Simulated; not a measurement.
# Nb5Si3: a trial structure relaxed

Where does Nb5Si3 go from the start given, structure reported for this formula (I4/mcm, No. 140)?

Computed with an electronic-structure code (DFT PBE, scalar-relativistic, plane waves, PAW, unless a step's input says otherwise).

1 further run of the same task is left out (it didn't finish).

## (1) The structure to begin with

It takes space group I4/mcm (No. 140, tetragonal). Conventional cell: a = 6.570 Å, b = 6.570 Å, c = 11.884 Å, α = 90.00°, β = 90.00°, γ = 90.00°. Around Nb (site symmetry m) lie 5 Si at 2.63 to 2.72 Å and 1 Nb at 2.84 Å. Nb (site symmetry 4/m) has 6 Si at 2.60 to 2.97 Å as nearest neighbours. Around Si (site symmetry 422) lie 10 Nb at 2.72 to 2.97 Å. Si (site symmetry m2m) is surrounded by 1 Si at 2.32 Å and 8 Nb at 2.60 to 2.64 Å.

Coordinates:

```cif
data_structure
_symmetry_space_group_name_H-M 'P 1'
_symmetry_Int_Tables_number 1
_cell_length_a 7.5425
_cell_length_b 7.5425
_cell_length_c 7.5425
_cell_angle_alpha 128.362
_cell_angle_beta 128.362
_cell_angle_gamma 76.039
_cell_volume 256.49
loop_
_atom_site_label
_atom_site_type_symbol
_atom_site_fract_x
_atom_site_fract_y
_atom_site_fract_z
_atom_site_occupancy
Nb1 Nb 0.81600 0.31600 0.83200 1
Nb2 Nb 0.31600 0.48400 0.50000 1
Nb3 Nb 0.48400 0.98400 0.16800 1
Nb4 Nb 0.98400 0.81600 0.50000 1
Nb5 Nb 0.68400 0.51600 0.50000 1
Nb6 Nb 0.18400 0.68400 0.16800 1
Nb7 Nb 0.01600 0.18400 0.50000 1
Nb8 Nb 0.51600 0.01600 0.83200 1
Nb9 Nb 0.00000 0.00000 0.00000 1
Nb10 Nb 0.50000 0.50000 0.00000 1
Si1 Si 0.25000 0.25000 0.00000 1
Si2 Si 0.75000 0.75000 0.00000 1
Si3 Si 0.87500 0.37500 0.25000 1
Si4 Si 0.37500 0.12500 0.50000 1
Si5 Si 0.12500 0.62500 0.75000 1
Si6 Si 0.62500 0.87500 0.50000 1
```

## (2) Quick check of gap, pressure and forces

Contents of input.yaml:

```yaml
crystal:
  lattice:
    - [-3.285, 3.285, 5.942]
    - [3.285, -3.285, 5.942]
    - [3.285, 3.285, -5.942]
  atoms:
    - { symbol: Nb, position: [0.816, 0.316, 0.832] }
    - { symbol: Nb, position: [0.316, 0.484, 0.5] }
    - { symbol: Nb, position: [0.484, 0.984, 0.168] }
    - { symbol: Nb, position: [0.984, 0.816, 0.5] }
    - { symbol: Nb, position: [0.684, 0.516, 0.5] }
    - { symbol: Nb, position: [0.184, 0.684, 0.168] }
    - { symbol: Nb, position: [0.016, 0.184, 0.5] }
    - { symbol: Nb, position: [0.516, 0.016, 0.832] }
    - { symbol: Nb, position: [0.0, 0.0, 0.0] }
    - { symbol: Nb, position: [0.5, 0.5, 0.0] }
    - { symbol: Si, position: [0.25, 0.25, 0.0] }
    - { symbol: Si, position: [0.75, 0.75, 0.0] }
    - { symbol: Si, position: [0.875, 0.375, 0.25] }
    - { symbol: Si, position: [0.375, 0.125, 0.5] }
    - { symbol: Si, position: [0.125, 0.625, 0.75] }
    - { symbol: Si, position: [0.625, 0.875, 0.5] }
basis:
  ecutwfc: 420
kpoints:
  mp_grid: { grid: [4, 4, 4] }
hamiltonian:
  xc: pbe
scf:
  occupations: { method: gaussian, width: 0.1 }
  lower_state_search: "off"
output:
  forces: true
  stress: true
  eigenvalues: true
```

Started as:

```bash
dft run input.yaml --threads 1 --pin off --max-ram 2560MiB --backend cpu --events-out ev --progress --plain --runs-dir out
```

Output, shortened:

```text
[...]
SCF converged after 6 iterations
Free energy (F): -49348.699962 eV
[...]
E sigma→0 (E₀):  -49348.691249 eV
Entropy (-TS):   -0.017427 eV (-1.089 meV/atom)
Fermi energy:    16.462100 eV
[...]
--- Forces (eV/Å), atoms counted from 1 ---
  atom   1  Nb     0.10983565     0.10983565    -0.17234809
  atom   2  Nb    -0.10983565     0.10983565    -0.17234809
  atom   3  Nb    -0.10983565    -0.10983565    -0.17234809
  atom   4  Nb     0.10983565    -0.10983565    -0.17234809
  atom   5  Nb     0.10983565    -0.10983565     0.17234809
  atom   6  Nb    -0.10983565    -0.10983565     0.17234809
  atom   7  Nb    -0.10983565     0.10983565     0.17234809
  atom   8  Nb     0.10983565     0.10983565     0.17234809
[...]
--- Stress (GPa, compression-positive) ---
        2.491175       0.000000       0.000000
        0.000000       2.491175       0.000000
        0.000000      -0.000000       2.343156
  P = ⅓ Tr σ = 2.4418 GPa (24.418 kbar)
--- Band table (eV; the first three rows and the last of 13) ---
[...]
```

Wall time 17 s (1 thread of Arm Neoverse V2, shared host); peak memory 0.64 GiB.

Read-out: pressure 2.4 GPa, largest force 0.92 eV/Å, gap on this mesh none (metal). Stress or forces are large, so a loose relaxation on a coarse mesh comes first.

(Part 1 of 3 ends here.)
